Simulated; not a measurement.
# Si: symmetry broken, then relaxed, part 2 of 4

This session takes Si and sets out to disturb the structure and relax it again.

DFT PBE+D3(BJ), scalar-relativistic, plane waves, PAW.

**7. Relaxing from there**

File input.yaml:

```yaml
crystal:
  lattice:
    - [0.0, 0.0, -2.6191422607]
    - [0.0, -3.2391234626, 0.0]
    - [-3.2391234626, 0.0, 0.0]
  atoms:
    - { symbol: Si, position: [0.4995390878, 0.492542573, 0.4948942168] }
    - { symbol: Si, position: [0.0004609122, 0.007457427, 0.0051057832] }
basis:
  ecutwfc: 420
kpoints:
  mp_grid: { grid: [12, 10, 10] }
hamiltonian:
  xc: pbe
  dispersion: d3bj
scf:
  occupations: { method: gaussian, width: 0.15 }
output:
  forces: true
  stress: true
  eigenvalues: true
relax:
  adjacent_minimum: "off"
  f_tol: 0.01
  max_steps: 80
  cell: { stress_tol: 0.1 }
```

On the command line:

```console
$ dft run input.yaml --threads 1 --pin off --max-ram 2560MiB --backend cpu --events-out ev --progress --plain --runs-dir out
```

Standard output:

```text
Warning: RAYON_NUM_THREADS=1 ignored (pool sized by the plan → 1); use --threads N
Engine: dft, aarch64-unknown-linux-gnu
Pseudopotentials: kind: paw
Pseudopotential: Si, paw, valence charge 4, recommended cutoff 420 eV (normal), Si.paw
Functional definition: PBE
  parameter kappa = 0.804
  parameter beta = 0.06672455060314922
  exchange = pbe_x(kappa = kappa, mu = beta*pi^2/3)
  correlation = pbe_c(beta = beta)
Crystal: 2 atoms, lattice volume = 27.480 Å³
Basis set: ecut = 420 eV, 529 PW (Γ), exchange–correlation on 36×48×48 points (8 copies of the dense FFT grid, shifted against one another)
Bands: 8, of which v1, the nominal top of the filled ones, is band 4 counted from 1 (3 counted from 0)
Symmetry: 2 space group operations
Space group: P-1 (ITA 2), of the structure as read, at distance tolerance 3.0e-5 Å
k-points: 604 of 1200
Non-local potential: Si, projectors of the file, l = 0: 2, l = 1: 2, l = 2: 2
PAW form: soft (Blöchl's): semilocal exchange-correlation on the pseudo side does not see the compensation charge
PAW one-centre angular grid: Si, 110 points (default); XC on 64 Gauss nodes
Initial density: superposition of atomic densities (neutral atoms: chi_scale 0, normalization atom), corrected by the library's trained network
Initial wavefunctions: pseudopotential atomic-orbital guess
Functional: x = pbe(κ = 0.804, μ = 0.2195149727645171), c = pbe(β = 0.06672455060314922)
SCF iter   1: F=—  HF=-1271.536072 eV  |F-HF|=—  |Δ(HF+E_count)|=         —  Δρ=1.86e-3  dr2=5.47e-4  ethr=1.77e-3  ⟨swp⟩=5.1  Hψ=82049  notcnv=0  defer=90
automatic band count: the SCF goes on with 12 bands, as 8 were too few: the levels above may hold too much charge
preconditioner: auto → none  [metal: Δε(μ)=0.004 eV  Ē_g=14.213 eV  σ=0.150 eV  W_gap=0.02  n_scr=4 (ndim 8)  ℏωp=20.0 eV  f_vac=0.000  D(μ)=0.81/eV (n_scr^D=4)  sad-step TF]
SCF iter   2: F=—  HF=-1271.536215 eV  |F-HF|=—  |Δ(HF+E_count)|=   1.43e-4  Δρ=1.16e-3  dr2=2.33e-4  ethr=6.84e-6  ⟨swp⟩=1.7  Hψ=12613  notcnv=0  defer=90
SCF iter   3: F=—  HF=-1271.536263 eV  |F-HF|=—  |Δ(HF+E_count)|=   4.88e-5  Δρ=1.38e-4  dr2=5.23e-6  ethr=2.91e-6  ⟨swp⟩=2.0  Hψ=8037  notcnv=0  defer=90
SCF iter   4: F=—  HF=-1271.536265 eV  |F-HF|=—  |Δ(HF+E_count)|=   1.27e-6  Δρ=4.48e-5  dr2=2.31e-7  ethr=6.53e-8  ⟨swp⟩=1.9  Hψ=7332  notcnv=0  defer=90
iter 5 did not close the SCF: its close was put off for the readings that it lacked (scf_convergence_deferred on its scf_iter line)
SCF iter   5: F=-1271.536265 eV  HF=-1271.536265 eV  |F-HF|=3.45e-9  |Δ(HF+E_count)|=   8.13e-8  Δρ=6.99e-6  dr2=5.93e-9  ethr=2.88e-9  ⟨swp⟩=2.0  Hψ=8032  notcnv=0  defer=90
SCF iter   6: F=-1271.536265 eV  HF=-1271.536265 eV  |F-HF|=9.78e-12  |Δ(HF+E_count)|=   2.33e-9  Δρ=8.04e-7  dr2=1.28e-10  ethr=7.42e-11  ⟨swp⟩=4.1  Hψ=31788  notcnv=0
SCF 1 converged in 6 iterations: F = -1271.536265 eV  dr2 = 1.28e-10
relax step   1: F+E_penalty+E_count = -1271.53626481 eV  Δ(F+E_penalty+E_count) = +0.000e0 eV  max|allowed force component| = 1.866e-1 eV/Å  Δτ_max = 0.0000 Å  P = -0.216 GPa  Ω = 27.480 Å³  (6 SCF iters, dr2 threshold 1.00e-7 eV, accepted)
Crystal: 2 atoms, lattice volume = 27.391 Å³
Bands: 12, of which v1, the nominal top of the filled ones, is band 4 counted from 1 (3 counted from 0)
Initial density: handed on by an earlier stage of this run
Initial wavefunctions: those handed on with the density
iter 1 solved again at ethr=6.77e-6 eV; its pass at ethr=3.10e-3 eV (dr2=5.41e-4 eV) is discarded
SCF iter   1: F=—  HF=-1271.540513 eV  |F-HF|=—  |Δ(HF+E_count)|=         —  Δρ=1.04e-3  dr2=5.54e-4  ethr=6.77e-6  ⟨swp⟩=2.4  Hψ=48986  notcnv=0
preconditioner: auto → none  [metal: Δε(μ)=0.006 eV  Ē_g=14.239 eV  σ=0.150 eV  W_gap=0.02  n_scr=4 (ndim 8)  ℏωp=20.1 eV  f_vac=0.000  D(μ)=0.81/eV (n_scr^D=4)]
SCF iter   2: F=—  HF=-1271.540324 eV  |F-HF|=—  |Δ(HF+E_count)|=   1.89e-4  Δρ=3.09e-4  dr2=1.50e-5  ethr=6.77e-6  ⟨swp⟩=1.6  Hψ=8437  notcnv=0
SCF iter   3: F=—  HF=-1271.540330 eV  |F-HF|=—  |Δ(HF+E_count)|=   6.11e-6  Δρ=1.53e-4  dr2=3.55e-6  ethr=1.87e-7  ⟨swp⟩=1.2  Hψ=7470  notcnv=0
SCF iter   4: F=-1271.540331 eV  HF=-1271.540331 eV  |F-HF|=4.38e-9  |Δ(HF+E_count)|=   1.35e-7  Δρ=4.21e-6  dr2=7.21e-9  ethr=2.50e-9  ⟨swp⟩=3.3  Hψ=25363  notcnv=0
SCF 2 converged in 4 iterations: F = -1271.540331 eV  dr2 = 7.21e-9
relax step   2: F+E_penalty+E_count = -1271.54033062 eV  Δ(F+E_penalty+E_count) = -4.066e-3 eV  max|allowed force component| = 1.155e-1 eV/Å  Δτ_max = 0.0107 Å  P = +0.007 GPa  Ω = 27.391 Å³  energy of the carried Pulay correction = +1.883e-5 eV  (4 SCF iters, dr2 threshold 2.00e-7 eV, accepted)
Crystal: 2 atoms, lattice volume = 27.364 Å³
iter 1 solved again at ethr=2.17e-5 eV; its pass at ethr=3.10e-3 eV (dr2=1.74e-3 eV) is discarded
SCF iter   1: F=—  HF=-1271.543604 eV  |F-HF|=—  |Δ(HF+E_count)|=         —  Δρ=1.88e-3  dr2=1.77e-3  ethr=2.17e-5  ⟨swp⟩=2.1  Hψ=50131  notcnv=0
preconditioner: auto → none  [metal: Δε(μ)=0.008 eV  Ē_g=14.242 eV  σ=0.150 eV  W_gap=0.03  n_scr=4 (ndim 8)  ℏωp=20.1 eV  f_vac=0.000  D(μ)=0.73/eV (n_scr^D=4)]
SCF iter   2: F=—  HF=-1271.543003 eV  |F-HF|=—  |Δ(HF+E_count)|=   6.01e-4  Δρ=5.58e-4  dr2=5.07e-5  ethr=2.17e-5  ⟨swp⟩=1.6  Hψ=8321  notcnv=0
SCF iter   3: F=—  HF=-1271.543012 eV  |F-HF|=—  |Δ(HF+E_count)|=   8.39e-6  Δρ=2.70e-4  dr2=1.14e-5  ethr=6.34e-7  ⟨swp⟩=1.1  Hψ=7369  notcnv=0
SCF iter   4: F=-1271.543012 eV  HF=-1271.543012 eV  |F-HF|=1.36e-9  |Δ(HF+E_count)|=   3.19e-7  Δρ=7.50e-6  dr2=1.09e-8  ethr=2.50e-9  ⟨swp⟩=3.7  Hψ=29388  notcnv=0
SCF 3 converged in 4 iterations: F = -1271.543012 eV  dr2 = 1.09e-8
relax step   3: F+E_penalty+E_count = -1271.54301202 eV  Δ(F+E_penalty+E_count) = -2.681e-3 eV  max|allowed force component| = 2.492e-3 eV/Å  Δτ_max = 0.0181 Å  P = +0.054 GPa  Ω = 27.364 Å³  energy of the carried Pulay correction = +2.477e-5 eV  (4 SCF iters, dr2 threshold 2.00e-7 eV, accepted)
[... from here on, the SCF cycles and remarks between the steps are left out ...]
relax step   4: F+E_penalty+E_count = -1271.54309547 eV  Δ(F+E_penalty+E_count) = -8.345e-5 eV  max|allowed force component| = 2.961e-3 eV/Å  Δτ_max = 0.0009 Å  P = -0.061 GPa  Ω = 27.393 Å³  energy of the carried Pulay correction = +1.844e-5 eV  (4 SCF iters, dr2 threshold 2.00e-7 eV, accepted)
relax step   5: F+E_penalty+E_count = -1271.54314054 eV  Δ(F+E_penalty+E_count) = -4.506e-5 eV  max|allowed force component| = 6.773e-4 eV/Å  Δτ_max = 0.0006 Å  P = +0.006 GPa  Ω = 27.375 Å³  energy of the carried Pulay correction = +2.233e-5 eV  (3 SCF iters, dr2 threshold 1.51e-7 eV, accepted)
relax step   6: F+E_penalty+E_count = -1271.54314077 eV  Δ(F+E_penalty+E_count) = -2.386e-7 eV  max|allowed force component| = 7.092e-4 eV/Å  Δτ_max = 0.0001 Å  P = -0.001 GPa  Ω = 27.377 Å³  energy of the carried Pulay correction = +2.195e-5 eV  (4 SCF iters, accepted)
relax step   7: F+E_penalty+E_count = -1271.54314099 eV  Δ(F+E_penalty+E_count) = -2.112e-7 eV  max|allowed force component| = 7.313e-4 eV/Å  Δτ_max = 0.0000 Å  P = -0.001 GPa  Ω = 27.377 Å³  energy of the carried Pulay correction = +2.192e-5 eV  (3 SCF iters, accepted)
relax step   8: F+E_penalty+E_count = -1271.54314120 eV  Δ(F+E_penalty+E_count) = -2.154e-7 eV  max|allowed force component| = 7.766e-4 eV/Å  Δτ_max = 0.0001 Å  P = +0.000 GPa  Ω = 27.377 Å³  energy of the carried Pulay correction = +2.199e-5 eV  (4 SCF iters, accepted)
relax step   9: F+E_penalty+E_count = -1271.54314273 eV  Δ(F+E_penalty+E_count) = -1.532e-6 eV  max|allowed force component| = 1.212e-3 eV/Å  Δτ_max = 0.0010 Å  P = +0.006 GPa  Ω = 27.375 Å³  energy of the carried Pulay correction = +2.230e-5 eV  (5 SCF iters, accepted)
relax step  10: F+E_penalty+E_count = -1271.54315600 eV  Δ(F+E_penalty+E_count) = -1.326e-5 eV  max|allowed force component| = 4.519e-3 eV/Å  Δτ_max = 0.0089 Å  P = +0.067 GPa  Ω = 27.364 Å³  energy of the carried Pulay correction = +2.461e-5 eV  (6 SCF iters, accepted)
relax step  11: F+E_penalty+E_count = -1271.54270365 eV  Δ(F+E_penalty+E_count) = +4.524e-4 eV  max|allowed force component| = 1.474e-2 eV/Å  Δτ_max = 0.0330 Å  P = +0.525 GPa  Ω = 27.329 Å³  energy of the carried Pulay correction = +3.224e-5 eV  (5 SCF iters, dr2 threshold 1.97e-7 eV, rejected (line search))
relax step  12: F+E_penalty+E_count = -1271.54331676 eV  Δ(F+E_penalty+E_count) = -1.608e-4 eV  max|allowed force component| = 6.945e-3 eV/Å  Δτ_max = 0.0165 Å  P = +0.071 GPa  Ω = 27.391 Å³  energy of the carried Pulay correction = +1.882e-5 eV  (6 SCF iters, accepted)
relax step  13: F+E_penalty+E_count = -1271.54334278 eV  Δ(F+E_penalty+E_count) = -2.602e-5 eV  max|allowed force component| = 7.237e-3 eV/Å  Δτ_max = 0.0025 Å  P = +0.108 GPa  Ω = 27.388 Å³  energy of the carried Pulay correction = +1.953e-5 eV  (3 SCF iters, dr2 threshold 2.00e-7 eV, accepted)
relax step  14: F+E_penalty+E_count = -1271.54338861 eV  Δ(F+E_penalty+E_count) = -4.582e-5 eV  max|allowed force component| = 8.437e-3 eV/Å  Δτ_max = 0.0273 Å  P = +0.554 GPa  Ω = 27.372 Å³  energy of the carried Pulay correction = +2.298e-5 eV  (4 SCF iters, dr2 threshold 2.00e-7 eV, accepted)
relax step  15: F+E_penalty+E_count = -1271.54407688 eV  Δ(F+E_penalty+E_count) = -6.883e-4 eV  max|allowed force component| = 2.124e-3 eV/Å  Δτ_max = 0.0170 Å  P = -0.070 GPa  Ω = 27.603 Å³  energy of the carried Pulay correction = -2.611e-5 eV  (4 SCF iters, dr2 threshold 2.00e-7 eV, accepted)
relax step  16: F+E_penalty+E_count = -1271.54698996 eV  Δ(F+E_penalty+E_count) = -2.913e-3 eV  max|allowed force component| = 1.318e-2 eV/Å  Δτ_max = 0.0598 Å  P = -0.154 GPa  Ω = 28.032 Å³  energy of the carried Pulay correction = -1.163e-4 eV  (5 SCF iters, dr2 threshold 2.00e-7 eV, accepted)
relax step  17: F+E_penalty+E_count = -1271.60830297 eV  Δ(F+E_penalty+E_count) = -6.131e-2 eV  max|allowed force component| = 2.119e-1 eV/Å  Δτ_max = 0.1857 Å  P = +2.229 GPa  Ω = 29.251 Å³  energy of the carried Pulay correction = -3.648e-4 eV  (5 SCF iters, dr2 threshold 2.00e-7 eV, accepted)
relax step  18: F+E_penalty+E_count = -1271.67302389 eV  Δ(F+E_penalty+E_count) = -6.472e-2 eV  max|allowed force component| = 1.272e-1 eV/Å  Δτ_max = 0.1954 Å  P = +2.633 GPa  Ω = 30.233 Å³  energy of the carried Pulay correction = -5.573e-4 eV  (5 SCF iters, dr2 threshold 2.00e-7 eV, accepted)
relax step  19: F+E_penalty+E_count = -1271.69535974 eV  Δ(F+E_penalty+E_count) = -2.234e-2 eV  max|allowed force component| = 1.124e-1 eV/Å  Δτ_max = 0.1948 Å  P = -1.178 GPa  Ω = 31.505 Å³  energy of the carried Pulay correction = -7.973e-4 eV  (6 SCF iters, dr2 threshold 2.00e-7 eV, accepted)
relax step  20: F+E_penalty+E_count = -1271.70519354 eV  Δ(F+E_penalty+E_count) = -9.834e-3 eV  max|allowed force component| = 1.025e-2 eV/Å  Δτ_max = 0.0557 Å  P = +0.609 GPa  Ω = 30.991 Å³  energy of the carried Pulay correction = -7.017e-4 eV  (5 SCF iters, dr2 threshold 2.00e-7 eV, accepted)
relax step  21: F+E_penalty+E_count = -1271.70559147 eV  Δ(F+E_penalty+E_count) = -3.979e-4 eV  max|allowed force component| = 4.966e-4 eV/Å  Δτ_max = 0.0008 Å  P = +0.001 GPa  Ω = 31.158 Å³  energy of the carried Pulay correction = -7.328e-4 eV  (4 SCF iters, dr2 threshold 2.00e-7 eV, accepted)
relax step  22: F+E_penalty+E_count = -1271.70560004 eV  Δ(F+E_penalty+E_count) = -8.569e-6 eV  max|allowed force component| = 6.012e-3 eV/Å  Δτ_max = 0.0014 Å  P = -0.009 GPa  Ω = 31.157 Å³  energy of the carried Pulay correction = -7.327e-4 eV  (5 SCF iters, accepted)
relax step  23: F+E_penalty+E_count = -1271.70565585 eV  Δ(F+E_penalty+E_count) = -5.581e-5 eV  max|allowed force component| = 2.835e-3 eV/Å  Δτ_max = 0.0003 Å  P = -0.003 GPa  Ω = 31.152 Å³  energy of the carried Pulay correction = -7.318e-4 eV  (4 SCF iters, dr2 threshold 5.90e-8 eV, accepted)
relax step  24: F+E_penalty+E_count = -1271.70582716 eV  Δ(F+E_penalty+E_count) = -1.713e-4 eV  max|allowed force component| = 5.109e-3 eV/Å  Δτ_max = 0.0008 Å  P = -0.012 GPa  Ω = 31.146 Å³  energy of the carried Pulay correction = -7.307e-4 eV  (4 SCF iters, dr2 threshold 6.95e-8 eV, accepted)
relax step  25: F+E_penalty+E_count = -1271.70653006 eV  Δ(F+E_penalty+E_count) = -7.029e-4 eV  max|allowed force component| = 5.386e-3 eV/Å  Δτ_max = 0.0005 Å  P = -0.050 GPa  Ω = 31.134 Å³  energy of the carried Pulay correction = -7.284e-4 eV  (3 SCF iters, dr2 threshold 2.00e-7 eV, accepted)
relax step  26: F+E_penalty+E_count = -1271.69488224 eV  Δ(F+E_penalty+E_count) = +1.165e-2 eV  max|allowed force component| = 2.696e-3 eV/Å  Δτ_max = 0.0028 Å  P = +0.002 GPa  Ω = 30.906 Å³  energy of the carried Pulay correction = -6.856e-4 eV  (5 SCF iters, dr2 threshold 2.00e-7 eV, rejected (line search))
relax step  27: F+E_penalty+E_count = -1271.70281101 eV  Δ(F+E_penalty+E_count) = +3.719e-3 eV  max|allowed force component| = 2.642e-2 eV/Å  Δτ_max = 0.0059 Å  P = +0.615 GPa  Ω = 30.948 Å³  energy of the carried Pulay correction = -6.935e-4 eV  (7 SCF iters, rejected (line search))
relax step  28: F+E_penalty+E_count = -1271.70689116 eV  Δ(F+E_penalty+E_count) = -3.611e-4 eV  max|allowed force component| = 2.165e-3 eV/Å  Δτ_max = 0.0011 Å  P = +0.009 GPa  Ω = 31.087 Å³  energy of the carried Pulay correction = -7.195e-4 eV  (7 SCF iters, accepted)
relax step  29: F+E_penalty+E_count = -1271.70691221 eV  Δ(F+E_penalty+E_count) = -2.106e-5 eV  max|allowed force component| = 1.117e-4 eV/Å  Δτ_max = 0.0004 Å  P = -0.000 GPa  Ω = 31.098 Å³  energy of the carried Pulay correction = -7.217e-4 eV  (4 SCF iters, dr2 threshold 6.60e-8 eV, accepted)
relax step  30: F+E_penalty+E_count = -1271.70693087 eV  Δ(F+E_penalty+E_count) = -1.866e-5 eV  max|allowed force component| = 9.305e-5 eV/Å  Δτ_max = 0.0000 Å  P = -0.005 GPa  Ω = 31.095 Å³  energy of the carried Pulay correction = -7.212e-4 eV  (3 SCF iters, dr2 threshold 4.77e-8 eV, accepted)
relax step  31: F+E_penalty+E_count = -1271.70697455 eV  Δ(F+E_penalty+E_count) = -4.367e-5 eV  max|allowed force component| = 7.732e-5 eV/Å  Δτ_max = 0.0001 Å  P = +0.002 GPa  Ω = 31.089 Å³  energy of the carried Pulay correction = -7.200e-4 eV  (3 SCF iters, dr2 threshold 3.06e-8 eV, accepted)
relax step  32: F+E_penalty+E_count = -1271.70998218 eV  Δ(F+E_penalty+E_count) = -3.008e-3 eV  max|allowed force component| = 9.986e-5 eV/Å  Δτ_max = 0.0000 Å  P = +0.108 GPa  Ω = 31.089 Å³  stress off target by 1.96e-1 GPa  SCF on the basis re-selected at this cell (its energy is not comparable with the rows above)  (5 SCF iters)
relax step  33: F+E_penalty+E_count = -1271.71001794 eV  Δ(F+E_penalty+E_count) = -3.576e-5 eV  max|allowed force component| = 6.575e-6 eV/Å  Δτ_max = 0.0000 Å  P = +0.058 GPa  Ω = 31.096 Å³  energy of the carried Pulay correction = +3.335e-7 eV  (3 SCF iters, dr2 threshold 9.64e-8 eV, accepted)
iter 1 solved again at ethr=7.88e-8 eV; its pass at ethr=3.10e-3 eV (dr2=6.30e-6 eV) is discarded
SCF iter   1: F=—  HF=-1271.709985 eV  |F-HF|=—  |Δ(HF+E_count)|=         —  Δρ=9.89e-6  dr2=1.69e-8  ethr=7.88e-8  ⟨swp⟩=3.1  Hψ=66268  notcnv=0
SCF iter   2: F=—  HF=-1271.710018 eV  |F-HF|=—  |Δ(HF+E_count)|=   3.32e-5  Δρ=4.93e-6  dr2=3.77e-9  ethr=2.11e-10  ⟨swp⟩=2.0  Hψ=9762  notcnv=0
SCF iter   3: F=—  HF=-1271.710018 eV  |F-HF|=—  |Δ(HF+E_count)|=   2.22e-9  Δρ=1.01e-6  dr2=1.96e-10  ethr=4.71e-11  ⟨swp⟩=1.0  Hψ=7248  notcnv=0
SCF iter   4: F=-1271.710018 eV  HF=-1271.710018 eV  |F-HF|=4.55e-13  |Δ(HF+E_count)|=  7.00e-11  Δρ=2.60e-7  dr2=1.49e-11  ethr=1.00e-12  ⟨swp⟩=4.8  Hψ=22383  notcnv=0
SCF 34 converged in 4 iterations: F = -1271.710018 eV  dr2 = 1.49e-11
relax step  34: F+E_penalty+E_count = -1271.71001786 eV  Δ(F+E_penalty+E_count) = +8.256e-8 eV  max|allowed force component| = 1.035e-5 eV/Å  Δτ_max = 0.0000 Å  P = +0.058 GPa  Ω = 31.096 Å³  stress off target by 8.84e-2 GPa  SCF on the basis re-selected at this cell (its energy is not comparable with the rows above)  (4 SCF iters)
basis re-selected at this cell: Δ(F+E_penalty+E_count) = +8.256e-8 eV, ΔP = +0.000 GPa vs the last step (what re-selecting the basis moved, of the pressure what is left beyond the Pulay correction that the steps carried, after the strain that the cell walked since its last selection, with what the two solves' SCF thresholds leave and, on support functions, any second-order correction that the steps lacked; it is no measure of the basis error at this ecutwfc). This SCF's stress stands 8.84e-2 GPa from its target on what of the cell is left free (relax.cell.stress_tol is 1.00e-1 GPa) and its largest allowed force component is 1.03e-5 eV/Å (relax.f_tol is 1.00e-2 eV/Å): within both
SCF converged after 4 iterations
Free energy (F): -1271.710018 eV
Harris-Foulkes:  -1271.710018 eV  (|F-HF|=4.55e-13)
Internal energy: -1271.701391 eV  (E = F + TS)
E sigma→0 (E₀):  -1271.705704 eV
Entropy (-TS):   -0.008627 eV (-4.314 meV/atom)
Fermi energy:    9.263061 eV
--- Per-component energies (eV) ---
  E_band       = 31.418978
  E_kinetic    = 82.132355
  E_local      = -9.390750  (includes V_loc(G=0)·N_el)
  E_nonlocal   = 51.602364
  E_hartree    = 3.296544
  E_xc         = -111.625679
  E_vxc        = -95.161150  (∫ρ·V_xc dr)
  E_paw        = -1024.928283  (= ΣΔE_a)
  E_vpaw       = -4.356950  (= ΣTr[D̂ρ^β])
  E_aug_tail   = 0.000014  (compensation charges beyond the density's cutoff)
  E_ewald      = -261.983183
  E_disp       = -0.804772  (pairwise vdW)
  E_smearing   = -0.008627  (= −TS)
  E_closure    = 0.000000  (closes the sum)
  Σ components = -1271.710018   (vs F -1271.710018, Δ=0.00e0)
--- Forces (eV/Å), atoms counted from 1 ---
  atom   1  Si     0.00000654    -0.00001035    -0.00000670
  atom   2  Si    -0.00000654     0.00001035     0.00000670
  max |Σ_I F_I| component: 0.00e0 eV/Å
--- Stress (GPa, compression-positive) ---
        0.037428       0.001426      -0.021228
        0.001426       0.056845       0.004272
       -0.021228       0.004272       0.079118
  P = ⅓ Tr σ = 0.0578 GPa (0.578 kbar)
--- Band table (eV; the first three rows and the last of 604) ---
  k-point 0: bands = ["-4.2502", "5.9985", "6.1682", "6.5060", "10.6313", "16.7626", "16.8143", "17.0211", "17.3037", "17.5127", "23.8632", "25.4617"]
  k-point 1: bands = ["-4.1332", "4.6311", "6.2778", "7.4081", "11.4082", "15.0164", "15.7312", "17.2205", "18.1462", "19.4092", "23.4775", "25.8830"]
  k-point 2: bands = ["-3.7829", "2.9357", "6.6067", "8.1202", "13.1738", "13.3192", "14.3729", "17.5082", "19.0485", "21.8513", "22.5729", "26.0904"]
  k-point 603: bands = ["5.7440", "5.7808", "5.8665", "5.9773", "6.6360", "6.8823", "10.6410", "10.7037", "24.0558", "24.1982", "26.1119", "26.1919"]
--- Relaxed structure (32 steps of the walk, 29 accepted, 2 SCFs on fresh bases) ---
  F+E_penalty+E_count = -1271.71001786 eV   max|allowed force component| = 1.035e-5 eV/Å   (the final SCF, on the basis selected at the relaxed cell)
  cell:  # Å, volume = 31.0957 Å³
    - [-0.02317533307654317, -0.08798511795535363, -2.5058624393144187]
    - [-0.001741436464193505, -3.557796295032212, -0.1088122108543451]
    - [-3.491896873300083, -0.001741436464193505, -0.028661201893530587]
  atoms:
    - { symbol: Si, position: [0.24999741834297395, 0.4999998494585319, 0.5000001859469875] }
    - { symbol: Si, position: [0.250002581657026, 1.5054146793903878e-7, -1.8594698743094884e-7] }
```

Run time: 5.2 min. Hardware: 1 thread of Arm Neoverse V2, shared host; peak memory 0.49 GiB.

Relaxation path:

| step | energy from step 1 (eV/cell) | largest force component (eV/Å) | pressure (GPa) | volume (Å³) |
| --- | --- | --- | --- | --- |
| 1 | 0.0000 | 0.1866 | -0.22 | 27.48 |
| 2 | -0.0041 | 0.1155 | 0.01 | 27.39 |
| 3 | -0.0067 | 0.0025 | 0.05 | 27.36 |
| 4 | -0.0068 | 0.0030 | -0.06 | 27.39 |
| 5 | -0.0069 | 0.0007 | 0.01 | 27.37 |
| 6 | -0.0069 | 0.0007 | 0.00 | 27.38 |
| 7 | -0.0069 | 0.0007 | 0.00 | 27.38 |
| 8 | -0.0069 | 0.0008 | 0.00 | 27.38 |
| 9 | -0.0069 | 0.0012 | 0.01 | 27.38 |
| 10 | -0.0069 | 0.0045 | 0.07 | 27.36 |
| 11 | -0.0064 | 0.0147 | 0.52 | 27.33 |
| 12 | -0.0071 | 0.0069 | 0.07 | 27.39 |
| 13 | -0.0071 | 0.0072 | 0.11 | 27.39 |
| 14 | -0.0071 | 0.0084 | 0.55 | 27.37 |
| 15 | -0.0078 | 0.0021 | -0.07 | 27.60 |
| 16 | -0.0107 | 0.0132 | -0.15 | 28.03 |
| 17 | -0.0720 | 0.2119 | 2.23 | 29.25 |
| 18 | -0.1368 | 0.1272 | 2.63 | 30.23 |
| 19 | -0.1591 | 0.1124 | -1.18 | 31.51 |
| 20 | -0.1689 | 0.0103 | 0.61 | 30.99 |
| 21 | -0.1693 | 0.0005 | 0.00 | 31.16 |
| 22 | -0.1693 | 0.0060 | -0.01 | 31.16 |
| 23 | -0.1694 | 0.0028 | 0.00 | 31.15 |
| 24 | -0.1696 | 0.0051 | -0.01 | 31.15 |
| 25 | -0.1703 | 0.0054 | -0.05 | 31.13 |
| 26 | -0.1586 | 0.0027 | 0.00 | 30.91 |
| 27 | -0.1665 | 0.0264 | 0.61 | 30.95 |
| 28 | -0.1706 | 0.0022 | 0.01 | 31.09 |
| 29 | -0.1706 | 0.0001 | 0.00 | 31.10 |
| 30 | -0.1707 | 0.0001 | 0.00 | 31.10 |
| 31 | -0.1707 | 0.0001 | 0.00 | 31.09 |
| 32 | -0.1737 | 0.0001 | 0.11 | 31.09 |
| 33 | -0.1738 | 0.0000 | 0.06 | 31.10 |
| 34 | -0.1738 | 0.0000 | 0.06 | 31.10 |

Step 1 is the start. Steps 32, 34 each repeat the geometry before them on a plane-wave basis chosen anew, so the energy can jump there without any move. Steps 11, 26, 27 were tried and not accepted.

|  | before | after | change |
| --- | --- | --- | --- |
| a (Å) | 2.619 | 2.508 | -4.3 % |
| b (Å) | 3.239 | 3.559 | +9.9 % |
| c (Å) | 3.239 | 3.492 | +7.8 % |
| α (°) | 90.00 | 89.93 | -0.1 % |
| β (°) | 90.00 | 89.00 | -1.1 % |
| γ (°) | 90.00 | 86.24 | -4.2 % |
| volume (Å³/atom) | 13.74 | 15.55 | +13.2 % |
| shortest distance (Å) | 2.587 | 2.492 | -3.7 % |
| space group (0.01 Å) | P2_1/m | P-1 | changed |

(Part 2 of 4 ends here.)
